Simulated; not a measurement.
# ScAlSbP3: one candidate of a structure search, part 2 of 4

Where does this trial cell of ScAlSbP3 go when cell and atoms are let free?

DFT PBE, scalar-relativistic, plane waves, PAW. Earlier steps stand in the parts before.

### Step 5. Relaxation on the finer mesh

The end of the coarse run is made exact in the group found at a tolerance of 0.06 Å and reduced to its primitive cell.

File input.yaml:

```yaml
crystal:
  lattice:
    - [6.0860741435, 0.0, 0.0]
    - [-3.0430370717, 5.2706948176, 0.0]
    - [0.0, 0.0, 3.8474520651]
  atoms:
    - { symbol: Sc, position: [0.0, 0.0, 0.0], spin: 0.43 }
    - { symbol: Al, position: [0.3333333333, 0.6666666667, 0.0] }
    - { symbol: Sb, position: [0.6666666667, 0.3333333333, 0.0] }
    - { symbol: P, position: [0.0380468519, 0.5190234259, 0.5] }
    - { symbol: P, position: [0.4809765741, 0.5190234259, 0.5] }
    - { symbol: P, position: [0.4809765741, 0.9619531481, 0.5] }
basis:
  ecutwfc: 420
kpoints:
  mp_grid: { grid: [6, 6, 10] }
hamiltonian:
  xc: pbe
scf:
  occupations: { method: gaussian, width: 0.1 }
output:
  forces: true
  stress: true
  eigenvalues: true
  populations: true
  write_density: true
  write_potential: true
  elf: true
  volumetric_format: npy
magnetization:
  spin_polarized: true
relax:
  adjacent_minimum: "off"
  f_tol: 0.01
  max_steps: 80
  cell: { stress_tol: 0.05 }
```

The run is started by

```sh
> dft run input.yaml --threads 1 --pin off --max-ram 2560MiB --backend cpu --events-out ev --progress --plain --runs-dir out
```

Log:

```text
Warning: RAYON_NUM_THREADS=1 ignored (pool sized by the plan → 1); use --threads N
Engine: dft, x86_64-unknown-linux-gnu
Pseudopotentials: kind: paw
Pseudopotential: Sc, paw, valence charge 11, recommended cutoff 420 eV (normal), Sc.paw
Pseudopotential: Al, paw, valence charge 3, recommended cutoff 420 eV (normal), Al.paw
Pseudopotential: Sb, paw, valence charge 15, recommended cutoff 420 eV (normal), Sb.paw
Pseudopotential: P, paw, valence charge 5, recommended cutoff 420 eV (normal), P.paw
Functional definition: PBE
  parameter kappa = 0.804
  parameter beta = 0.06672455060314922
  exchange = pbe_x(kappa = kappa, mu = beta*pi^2/3)
  correlation = pbe_c(beta = beta)
Crystal: 6 atoms, lattice volume = 123.418 Å³
Basis set: ecut = 420 eV, 2371 PW (Γ), exchange–correlation on 90×90×54 points (8 copies of the dense FFT grid, shifted against one another)
Bands: 29, of which v1, the nominal top of the filled ones, is band 22 counted from 1 (21 counted from 0)
Symmetry: 12 space group operations
Space group: P-6m2 (ITA 187), of the structure as read, at distance tolerance 5.0e-5 Å
Magnetic group: BNS 187.209 (UNI 1439), of the structure as read, at distance tolerance 5.0e-5 Å
k-points: 42 of 360 (time reversal used)
Non-local potential: Sc, projectors of the file, l = 0: 3, l = 1: 2, l = 2: 3, l = 3: 1
Non-local potential: Al, projectors of the file, l = 0: 2, l = 1: 2, l = 2: 1
Non-local potential: Sb, projectors of the file, l = 0: 2, l = 1: 2, l = 2: 2, l = 3: 2
Non-local potential: P, projectors of the file, l = 0: 2, l = 1: 2, l = 2: 2
PAW form: soft (Blöchl's): semilocal exchange-correlation on the pseudo side does not see the compensation charge
PAW one-centre angular grid: Sc, 590 points (default); XC on 64 Gauss nodes
PAW one-centre angular grid: Al, 110 points (default); XC on 64 Gauss nodes
PAW one-centre angular grid: Sb, 590 points (default); XC on 64 Gauss nodes
PAW one-centre angular grid: P, 110 points (default); XC on 64 Gauss nodes
Initial density: superposition of atomic densities (chi_scale 0.1, normalization cell, long waves kept (reshape's long-wave potential 0.00 eV rms))
Starting moments: Σ|m| = 0.43 μB on 1 of 6 sites
Initial wavefunctions: pseudopotential atomic-orbital guess
Functional: x = pbe(κ = 0.804, μ = 0.2195149727645171), c = pbe(β = 0.06672455060314922)
SCF iter   1: F=—  HF=-11423.409092 eV  |F-HF|=—  |Δ(HF+E_count)|=         —  Δρ=1.48e-2 (↑1.44e-2 ↓1.48e-2)  dr2=2.82e0  dr2_m=6.06e-3  M=0.425 μB ∫|m|=0.435 μB  β_m=0.30  ethr=3.10e-3  ⟨swp⟩=7.4  Hψ=12561  notcnv=0
Mixer restart at iter 1: flushing history
preconditioner: auto → Kerker (q_TF=auto, 2.297 Å⁻¹)  [metal: Δε(μ)=0.005 eV  Ē_g=6.672 eV  σ=0.100 eV  W_gap=0.03  n_scr=26 (ndim 8)  ℏωp=17.0 eV  f_vac=0.000  D(μ)=5.01/eV (n_scr^D=44)]
spin=Collinear: Kerker preconditioning applied to the charge; magnetization (m = ρ↑ − ρ↓) channel mixes plain (no charge-response kernel on spin).
SCF iter   2: F=—  HF=-11423.104769 eV  |F-HF|=—  |Δ(HF+E_count)|=   3.04e-1  Δρ=1.09e-2 (↑1.07e-2 ↓1.09e-2)  dr2=1.51e0  dr2_m=3.99e-3  M=0.429 μB ∫|m|=0.437 μB  β_m=0.65  ethr=3.10e-3  ⟨swp⟩=2.0  Hψ=3436  notcnv=0  defer=60
SCF iter   3: F=—  HF=-11422.777077 eV  |F-HF|=—  |Δ(HF+E_count)|=   3.28e-1  Δρ=1.83e-3 (↑1.83e-3 ↓1.55e-3)  dr2=9.83e-3  dr2_m=4.27e-4  M=0.406 μB ∫|m|=0.417 μB  β_m=0.77  ethr=3.10e-3  ⟨swp⟩=2.8  Hψ=3855  notcnv=0  defer=120
SCF iter   4: F=—  HF=-11422.779244 eV  |F-HF|=—  |Δ(HF+E_count)|=         —  Δρ=8.75e-4 (↑8.75e-4 ↓6.59e-4)  dr2=2.04e-3  dr2_m=4.05e-4  M=0.361 μB ∫|m|=0.375 μB  β_m=0.77  ethr=2.23e-5  ⟨swp⟩=3.4  Hψ=5892  notcnv=0  defer=115
Mixer restart at iter 4: flushing history
SCF iter   5: F=—  HF=-11422.778973 eV  |F-HF|=—  |Δ(HF+E_count)|=   2.71e-4  Δρ=3.57e-4 (↑3.32e-4 ↓3.57e-4)  dr2=3.42e-4  dr2_m=6.43e-5  M=0.351 μB ∫|m|=0.365 μB  β_m=0.89  ethr=4.65e-6  ⟨swp⟩=1.8  Hψ=2587  notcnv=0  defer=115
SCF iter   6: F=—  HF=-11422.779055 eV  |F-HF|=—  |Δ(HF+E_count)|=   8.19e-5  Δρ=7.99e-5 (↑7.99e-5 ↓7.82e-5)  dr2=1.84e-5  dr2_m=3.48e-6  M=0.341 μB ∫|m|=0.355 μB  β_m=0.94  ethr=7.78e-7  ⟨swp⟩=2.0  Hψ=4275  notcnv=0  defer=115
SCF iter   7: F=—  HF=-11422.779059 eV  |F-HF|=—  |Δ(HF+E_count)|=   3.70e-6  Δρ=2.97e-5 (↑2.97e-5 ↓2.55e-5)  dr2=1.00e-6  dr2_m=7.00e-7  M=0.338 μB ∫|m|=0.351 μB  β_m=0.97  ethr=4.18e-8  ⟨swp⟩=2.8  Hψ=4036  notcnv=0  defer=115
SCF iter   8: F=—  HF=-11422.779061 eV  |F-HF|=—  |Δ(HF+E_count)|=   1.92e-6  Δρ=2.43e-5 (↑2.43e-5 ↓7.83e-6)  dr2=1.09e-6  dr2_m=2.32e-7  M=0.336 μB ∫|m|=0.349 μB  β_m=0.99  ethr=2.27e-9  ⟨swp⟩=2.4  Hψ=4218  notcnv=0  defer=115
SCF iter   9: F=—  HF=-11422.779061 eV  |F-HF|=—  |Δ(HF+E_count)|=   3.21e-7  Δρ=1.22e-5 (↑4.05e-6 ↓1.22e-5)  dr2=4.06e-7  dr2_m=5.46e-8  M=0.335 μB ∫|m|=0.348 μB  β_m=0.99  ethr=2.27e-9  ⟨swp⟩=2.0  Hψ=4351  notcnv=0  defer=115
SCF iter  10: F=—  HF=-11422.779061 eV  |F-HF|=—  |Δ(HF+E_count)|=   2.51e-7  Δρ=6.12e-6 (↑2.39e-6 ↓6.12e-6)  dr2=1.64e-7  dr2_m=1.28e-8  M=0.334 μB ∫|m|=0.347 μB  β_m=1.00  ethr=9.23e-10  ⟨swp⟩=2.1  Hψ=3434  notcnv=0  defer=115
SCF iter  11: F=—  HF=-11422.779061 eV  |F-HF|=—  |Δ(HF+E_count)|=   6.64e-8  Δρ=2.60e-6 (↑2.60e-6 ↓1.74e-6)  dr2=2.70e-9  dr2_m=5.11e-9  M=0.333 μB ∫|m|=0.346 μB  β_m=1.00  ethr=3.72e-10  ⟨swp⟩=2.2  Hψ=3970  notcnv=0  defer=115
SCF iter  12: F=—  HF=-11422.779061 eV  |F-HF|=—  |Δ(HF+E_count)|=   1.89e-8  Δρ=9.56e-7 (↑9.56e-7 ↓7.92e-7)  dr2=3.43e-10  dr2_m=8.18e-10  M=0.333 μB ∫|m|=0.346 μB  β_m=1.00  ethr=6.13e-12  ⟨swp⟩=3.3  Hψ=4763  notcnv=0  defer=115
SCF iter  13: F=—  HF=-11422.779061 eV  |F-HF|=—  |Δ(HF+E_count)|=   3.71e-9  Δρ=1.74e-7 (↑1.01e-7 ↓1.74e-7)  dr2=4.35e-11  dr2_m=1.68e-11  M=0.333 μB ∫|m|=0.346 μB  β_m=1.00  ethr=1.00e-12  ⟨swp⟩=3.4  Hψ=4837  notcnv=0  defer=115
SCF iter  14: F=-11422.779061 eV  HF=-11422.779061 eV  |F-HF|=1.09e-11  |Δ(HF+E_count)|=  1.44e-10  Δρ=7.67e-8 (↑7.67e-8 ↓4.68e-8)  dr2=1.74e-11  dr2_m=2.88e-12  M=0.333 μB ∫|m|=0.346 μB  ethr=1.00e-12  ⟨swp⟩=12.6  Hψ=15309  notcnv=0
SCF 1 converged in 14 iterations: F = -11422.779061 eV  dr2 = 1.74e-11
relax step   1: F+E_penalty+E_count = -11422.77906130 eV  Δ(F+E_penalty+E_count) = +0.000e0 eV  max|allowed force component| = 2.208e-1 eV/Å  Δτ_max = 0.0000 Å  P = +0.759 GPa  Ω = 123.418 Å³  (14 SCF iters, accepted)
[... from here on, the SCF cycles and remarks between the steps are left out ...]
relax step   2: F+E_penalty+E_count = -11422.80839986 eV  Δ(F+E_penalty+E_count) = -2.934e-2 eV  max|allowed force component| = 1.377e-1 eV/Å  Δτ_max = 0.0233 Å  P = -0.274 GPa  Ω = 125.353 Å³  energy of the carried Pulay correction = -3.792e-4 eV  (10 SCF iters, dr2 threshold 6.00e-7 eV, accepted)
relax step   3: F+E_penalty+E_count = -11422.86230132 eV  Δ(F+E_penalty+E_count) = -5.390e-2 eV  max|allowed force component| = 2.395e-1 eV/Å  Δτ_max = 0.0710 Å  P = -1.414 GPa  Ω = 127.929 Å³  energy of the carried Pulay correction = -8.749e-4 eV  (20 SCF iters, dr2 threshold 6.00e-7 eV, accepted)
relax step   4: F+E_penalty+E_count = -11422.96484331 eV  Δ(F+E_penalty+E_count) = -1.025e-1 eV  max|allowed force component| = 5.347e-2 eV/Å  Δτ_max = 0.0114 Å  P = -2.056 GPa  Ω = 128.727 Å³  energy of the carried Pulay correction = -1.026e-3 eV  (12 SCF iters, dr2 threshold 6.00e-7 eV, accepted)
relax step   5: F+E_penalty+E_count = -11423.04581034 eV  Δ(F+E_penalty+E_count) = -8.097e-2 eV  max|allowed force component| = 3.275e-1 eV/Å  Δτ_max = 0.0391 Å  P = -0.919 GPa  Ω = 127.829 Å³  energy of the carried Pulay correction = -8.559e-4 eV  (12 SCF iters, dr2 threshold 6.00e-7 eV, accepted)
relax step   6: F+E_penalty+E_count = -11423.17895068 eV  Δ(F+E_penalty+E_count) = -1.331e-1 eV  max|allowed force component| = 2.506e-1 eV/Å  Δτ_max = 0.0113 Å  P = -1.492 GPa  Ω = 127.789 Å³  energy of the carried Pulay correction = -8.482e-4 eV  (13 SCF iters, dr2 threshold 6.00e-7 eV, accepted)
relax step   7: F+E_penalty+E_count = -11423.30573930 eV  Δ(F+E_penalty+E_count) = -1.268e-1 eV  max|allowed force component| = 9.701e-2 eV/Å  Δτ_max = 0.0379 Å  P = -0.954 GPa  Ω = 124.693 Å³  energy of the carried Pulay correction = -2.506e-4 eV  (11 SCF iters, dr2 threshold 6.00e-7 eV, accepted)
relax step   8: F+E_penalty+E_count = -11423.29920033 eV  Δ(F+E_penalty+E_count) = +6.539e-3 eV  max|allowed force component| = 1.986e-1 eV/Å  Δτ_max = 0.0261 Å  P = +0.858 GPa  Ω = 120.747 Å³  energy of the carried Pulay correction = +5.332e-4 eV  (9 SCF iters, dr2 threshold 6.00e-7 eV, rejected (line search))
relax step   9: F+E_penalty+E_count = -11423.33523423 eV  Δ(F+E_penalty+E_count) = -2.949e-2 eV  max|allowed force component| = 1.887e-1 eV/Å  Δτ_max = 0.0436 Å  P = -0.838 GPa  Ω = 122.188 Å³  energy of the carried Pulay correction = +2.441e-4 eV  (12 SCF iters, accepted)
relax step  10: F+E_penalty+E_count = -11423.33959704 eV  Δ(F+E_penalty+E_count) = -4.363e-3 eV  max|allowed force component| = 3.781e-2 eV/Å  Δτ_max = 0.0047 Å  P = +0.156 GPa  Ω = 120.808 Å³  energy of the carried Pulay correction = +5.209e-4 eV  (7 SCF iters, dr2 threshold 6.00e-7 eV, accepted)
relax step  11: F+E_penalty+E_count = -11423.34033118 eV  Δ(F+E_penalty+E_count) = -7.341e-4 eV  max|allowed force component| = 1.120e-2 eV/Å  Δτ_max = 0.0046 Å  P = +0.020 GPa  Ω = 121.274 Å³  energy of the carried Pulay correction = +4.272e-4 eV  (6 SCF iters, dr2 threshold 3.79e-7 eV, accepted)
relax step  12: F+E_penalty+E_count = -11423.34034226 eV  Δ(F+E_penalty+E_count) = -1.108e-5 eV  max|allowed force component| = 4.487e-4 eV/Å  Δτ_max = 0.0016 Å  P = +0.002 GPa  Ω = 121.385 Å³  energy of the carried Pulay correction = +4.047e-4 eV  (8 SCF iters, dr2 threshold 7.84e-9 eV, accepted)
relax step  13: F+E_penalty+E_count = -11423.44476220 eV  Δ(F+E_penalty+E_count) = -1.044e-1 eV  max|allowed force component| = 4.505e-3 eV/Å  Δτ_max = 0.0000 Å  P = +1.029 GPa  Ω = 121.385 Å³  stress off target by 2.86e0 GPa  SCF on the basis re-selected at this cell (its energy is not comparable with the rows above)  (10 SCF iters)
relax step  14: F+E_penalty+E_count = -11423.49589479 eV  Δ(F+E_penalty+E_count) = -5.113e-2 eV  max|allowed force component| = 8.864e-2 eV/Å  Δτ_max = 0.0070 Å  P = +0.351 GPa  Ω = 124.235 Å³  energy of the carried Pulay correction = -6.746e-4 eV  (9 SCF iters, dr2 threshold 6.00e-7 eV, accepted)
relax step  15: F+E_penalty+E_count = -11423.50864062 eV  Δ(F+E_penalty+E_count) = -1.275e-2 eV  max|allowed force component| = 2.070e-1 eV/Å  Δτ_max = 0.0242 Å  P = +0.274 GPa  Ω = 127.631 Å³  energy of the carried Pulay correction = -1.458e-3 eV  (9 SCF iters, dr2 threshold 6.00e-7 eV, accepted)
relax step  16: F+E_penalty+E_count = -11423.51277038 eV  Δ(F+E_penalty+E_count) = -4.130e-3 eV  max|allowed force component| = 7.122e-2 eV/Å  Δτ_max = 0.0136 Å  P = -0.169 GPa  Ω = 127.149 Å³  energy of the carried Pulay correction = -1.340e-3 eV  (7 SCF iters, dr2 threshold 6.00e-7 eV, accepted)
relax step  17: F+E_penalty+E_count = -11423.51324221 eV  Δ(F+E_penalty+E_count) = -4.718e-4 eV  max|allowed force component| = 1.221e-3 eV/Å  Δτ_max = 0.0034 Å  P = +0.014 GPa  Ω = 126.901 Å³  energy of the carried Pulay correction = -1.283e-3 eV  (5 SCF iters, dr2 threshold 3.17e-7 eV, accepted)
relax step  18: F+E_penalty+E_count = -11423.51324525 eV  Δ(F+E_penalty+E_count) = -3.037e-6 eV  max|allowed force component| = 1.528e-5 eV/Å  Δτ_max = 0.0000 Å  P = +0.001 GPa  Ω = 126.965 Å³  energy of the carried Pulay correction = -1.298e-3 eV  (7 SCF iters, dr2 threshold 6.68e-9 eV, accepted)
relax step  19: F+E_penalty+E_count = -11423.51543603 eV  Δ(F+E_penalty+E_count) = -2.191e-3 eV  max|allowed force component| = 1.097e-4 eV/Å  Δτ_max = 0.0000 Å  P = +0.021 GPa  Ω = 126.965 Å³  stress off target by 5.26e-2 GPa  SCF on the basis re-selected at this cell (its energy is not comparable with the rows above)  (8 SCF iters)
relax step  20: F+E_penalty+E_count = -11423.51543548 eV  Δ(F+E_penalty+E_count) = +5.559e-7 eV  max|allowed force component| = 5.425e-4 eV/Å  Δτ_max = 0.0002 Å  P = -0.001 GPa  Ω = 127.058 Å³  energy of the carried Pulay correction = -1.872e-5 eV  (7 SCF iters, dr2 threshold 6.92e-9 eV, accepted)
relax step  21: F+E_penalty+E_count = -11423.51544522 eV  Δ(F+E_penalty+E_count) = -9.744e-6 eV  max|allowed force component| = 5.354e-4 eV/Å  Δτ_max = 0.0000 Å  P = -0.001 GPa  Ω = 127.058 Å³  stress off target by 3.41e-3 GPa  SCF on the basis re-selected at this cell (its energy is not comparable with the rows above)  (6 SCF iters)
basis re-selected at this cell: Δ(F+E_penalty+E_count) = -9.744e-6 eV, ΔP = -0.000 GPa vs the last step (what re-selecting the basis moved, of the pressure what is left beyond the Pulay correction that the steps carried, after the strain that the cell walked since its last selection, with what the two solves' SCF thresholds leave and, on support functions, any second-order correction that the steps lacked; it is no measure of the basis error at this ecutwfc). This SCF's stress stands 3.41e-3 GPa from its target on what of the cell is left free (relax.cell.stress_tol is 5.00e-2 GPa) and its largest allowed force component is 5.35e-4 eV/Å (relax.f_tol is 1.00e-2 eV/Å): within both
SCF converged after 6 iterations
Magnetization: -0.0000 μB (22.0000 up, 22.0000 down)
Absolute magnetization: 0.0000 μB (∫|ρ↑−ρ↓|, with the PAW one-centre terms)
Spin contamination: 0.0000 ħ² per cell (⟨S²⟩ above its minimum at these occupations)
Per-site moments (μB) at R_I (Å): [(-9.575942725677386e-10, 1.2646546818803068), (7.655539571911725e-11, 1.1967949781086904), (3.6286761074563804e-10, 1.2646546818803066), (3.198640599994387e-10, 0.9177042558727363), (3.1986405701804353e-10, 0.9177042558727361), (3.198640628195615e-10, 0.9177042558727361)]
Free energy (F): -11423.515445 eV
Harris-Foulkes:  -11423.515445 eV  (|F-HF|=3.64e-11)
Internal energy: -11423.505051 eV  (E = F + TS)
E sigma→0 (E₀):  -11423.510248 eV
Entropy (-TS):   -0.010394 eV (-1.732 meV/atom)
Fermi energy:    8.968315 eV
--- Per-component energies (eV) ---
  E_band       = -315.433413
  E_kinetic    = 697.333522
  E_local      = -2984.015241  (includes V_loc(G=0)·N_el)
  E_nonlocal   = 558.629446
  E_hartree    = 1242.173932
  E_xc         = -465.265803
  E_vxc        = -434.532302  (∫ρ·V_xc dr)
  E_paw        = -7706.297986  (= ΣΔE_a)
  E_vpaw       = -637.196575  (= ΣTr[D̂ρ^β])
  E_aug_tail   = 0.000017  (compensation charges beyond the density's cutoff)
  E_ewald      = -2766.062938
  E_smearing   = -0.010394  (= −TS)
  E_closure    = 0.000000  (closes the sum)
  Σ components = -11423.515445   (vs F -11423.515445, Δ=0.00e0)
--- Forces (eV/Å), atoms counted from 1 ---
  atom   1  Sc    -0.00000000     0.00000000     0.00000000
  atom   2  Al     0.00000000     0.00000000     0.00000000
  atom   3  Sb     0.00000000     0.00000000     0.00000000
  atom   4  P      0.00046368     0.00026770     0.00000000
  atom   5  P     -0.00046368     0.00026770     0.00000000
  atom   6  P     -0.00000000    -0.00053541     0.00000000
  max |Σ_I F_I| component: 2.04e-16 eV/Å
--- Stress (GPa, compression-positive) ---
       -0.003039      -0.000000       0.000000
       -0.000000      -0.003039       0.000000
        0.000000       0.000000       0.003415
  P = ⅓ Tr σ = -0.0009 GPa (-0.009 kbar)
--- Band table (eV; the first three rows and the last of 84) ---
  k-point 0 ↑: bands = ["-41.4749", "-20.3486", "-20.1522", "-20.1020", "-20.1020", "-20.0793", "-20.0793", "-19.8783", "-19.8783", "-5.9100", "-0.9888", "0.1503", "0.1503", "2.6210", "2.9510", "4.4701", "4.4701", "6.3547", "6.8431", "6.8431", "7.9250", "7.9250", "8.3364", "9.2130", "9.5751", "9.5751", "10.3674", "10.3674", "11.4577"]
[... 3 lines left out ...]
--- Relaxed structure (18 steps of the walk, 17 accepted, 3 SCFs on fresh bases) ---
  F+E_penalty+E_count = -11423.51544522 eV   max|allowed force component| = 5.354e-4 eV/Å   (the final SCF, on the basis selected at the relaxed cell)
  cell:  # Å, volume = 127.0583 Å³
    - [5.310172516476478, -2.5187286953833964e-11, 0.0]
    - [-2.6550862582164263, 4.598744297759164, 0.0]
    - [0.0, 0.0, 5.203016568561356]
  atoms:
    - { symbol: Sc, position: [-1.890565045101652e-17, -2.4891897299588568e-17, 0.0] }
    - { symbol: Al, position: [0.33333333333333326, 0.6666666666666666, 0.0] }
    - { symbol: Sb, position: [0.6666666666666667, 0.33333333333333337, 0.0] }
    - { symbol: P, position: [0.054028209304366304, 0.5270141046521831, 0.5] }
    - { symbol: P, position: [0.47298589534781693, 0.5270141046521833, 0.5] }
    - { symbol: P, position: [0.4729858953478169, 0.9459717906956338, 0.5] }
--- Löwdin populations: 6 sites ---
  site symbol       q [e]    m [muB]
     0     Sc     10.2541    -0.0000
     1     Al      3.2043    -0.0000
     2     Sb     14.8955     0.0000
     3      P      5.0462     0.0000
     4      P      5.0462     0.0000
     5      P      5.0462     0.0000
  spilling = 0.011534 (of n_electrons = 44.000000)
```

Wall time 8 min (1 thread of Intel Xeon 6975P-C (Granite Rapids), shared host); peak memory 0.59 GiB.

Step by step:

| step | energy from step 1 (eV/cell) | largest force component (eV/Å) | pressure (GPa) | volume (Å³) |
| --- | --- | --- | --- | --- |
| 1 | 0.0000 | 0.2208 | 0.76 | 123.42 |
| 2 | -0.0293 | 0.1377 | -0.27 | 125.35 |
| 3 | -0.0832 | 0.2395 | -1.41 | 127.93 |
| 4 | -0.1858 | 0.0535 | -2.06 | 128.73 |
| 5 | -0.2667 | 0.3275 | -0.92 | 127.83 |
| 6 | -0.3999 | 0.2506 | -1.49 | 127.79 |
| 7 | -0.5267 | 0.0970 | -0.95 | 124.69 |
| 8 | -0.5201 | 0.1986 | 0.86 | 120.75 |
| 9 | -0.5562 | 0.1888 | -0.84 | 122.19 |
| 10 | -0.5605 | 0.0378 | 0.16 | 120.81 |
| 11 | -0.5613 | 0.0112 | 0.02 | 121.27 |
| 12 | -0.5613 | 0.0004 | 0.00 | 121.39 |
| 13 | -0.6657 | 0.0045 | 1.03 | 121.39 |
| 14 | -0.7168 | 0.0886 | 0.35 | 124.24 |
| 15 | -0.7296 | 0.2070 | 0.27 | 127.63 |
| 16 | -0.7337 | 0.0712 | -0.17 | 127.15 |
| 17 | -0.7342 | 0.0012 | 0.01 | 126.90 |
| 18 | -0.7342 | 0.0000 | 0.00 | 126.96 |
| 19 | -0.7364 | 0.0001 | 0.02 | 126.96 |
| 20 | -0.7364 | 0.0005 | 0.00 | 127.06 |
| 21 | -0.7364 | 0.0005 | 0.00 | 127.06 |

Step 1 is the start. Steps 13, 19, 21 each repeat the geometry before them on a plane-wave basis chosen anew, so the energy can jump there without any move. Step 8 was tried and not accepted.

|  | before | after | change |
| --- | --- | --- | --- |
| a (Å) | 6.086 | 5.310 | -12.7 % |
| b (Å) | 6.086 | 5.310 | -12.7 % |
| c (Å) | 3.847 | 5.203 | +35.2 % |
| volume (Å³/atom) | 20.57 | 21.18 | +2.9 % |
| shortest distance (Å) | 2.474 | 2.225 | -10.1 % |
| space group (0.01 Å) | P-6m2 | P-6m2 | same |

Forces and stress were held to the start's 12 operations: a distortion of lower symmetry was not tested.

By site:

```tsv
atom	Löwdin electrons
Sc1	10.25
Al2	3.20
Sb3	14.90
P4	5.05
P5	5.05
P6	5.05
```

The Löwdin counts miss 0.51 of the 44 electrons, which the atomic orbitals do not span, so they are no charges.

Density in a lattice plane of the grid's cell (edges 5.31 and 5.31 Å, at 0.000 of the third edge), which holds Sc and Al and Sb.

Ten even steps from '0' (0.07 e/Å³) to '9' (20.97 e/Å³):
```
321000000000000000000123
110000000000000000000122
000000000000000000000000
000000000000000000000000
000000000000000000000000
000000000000000000000000
000000000000000000000000
000000000000000000000000
000000000000000000000000
000000000000000000000000
000000000000000012110000
000000000000001255410000
000000000000002698410000
000000000000014885200000
000000000000013431000000
000000000000001100000000
000000000000000000000000
122100000000000000000001
332100000000000000000012
332100000000000000000123
```
Columns run along the first of these edges and rows up along the second, over one cell in 24 and 20 even steps from the bottom left corner. Atoms in the plane (fractional): Sc at (1.00, 1.00), Al at (0.33, 0.67), Sb at (0.67, 0.33).

ELF in the same plane.

Ten even steps from '0' (0.00) to '9' (0.78):
```
479622356666666553137973
886223677777777752137988
742247899877899852136888
212479985335899852123443
235799731113799753222222
456897215513798654445544
557873156315886556788876
557862121147765677777776
557764223677655665555666
557888778876555543344555
557899998755554311123455
557899876556542000013456
555666655666430000024566
433333345775410000135676
211111247875310001357864
234432247875422234578632
789863247875444456786324
888973247876555567753368
437973246666555666423687
027852245555555554225872
```
Columns run along the first of these edges and rows up along the second, over one cell in 24 and 20 even steps from the bottom left corner. Atoms in the plane (fractional): Sc at (1.00, 1.00), Al at (0.33, 0.67), Sb at (0.67, 0.33).

Both are smooth fields of the valence electrons: close to the nuclei they are not physical.

The highest ELF values outside the cores: 0.90 in the shell around P, 0.8 Å from P; 0.79 on the Al–Sc line, 1.0 Å from Al; 0.79 on the P–P line, 0.8 Å from P.

[end of part 2 of 4]
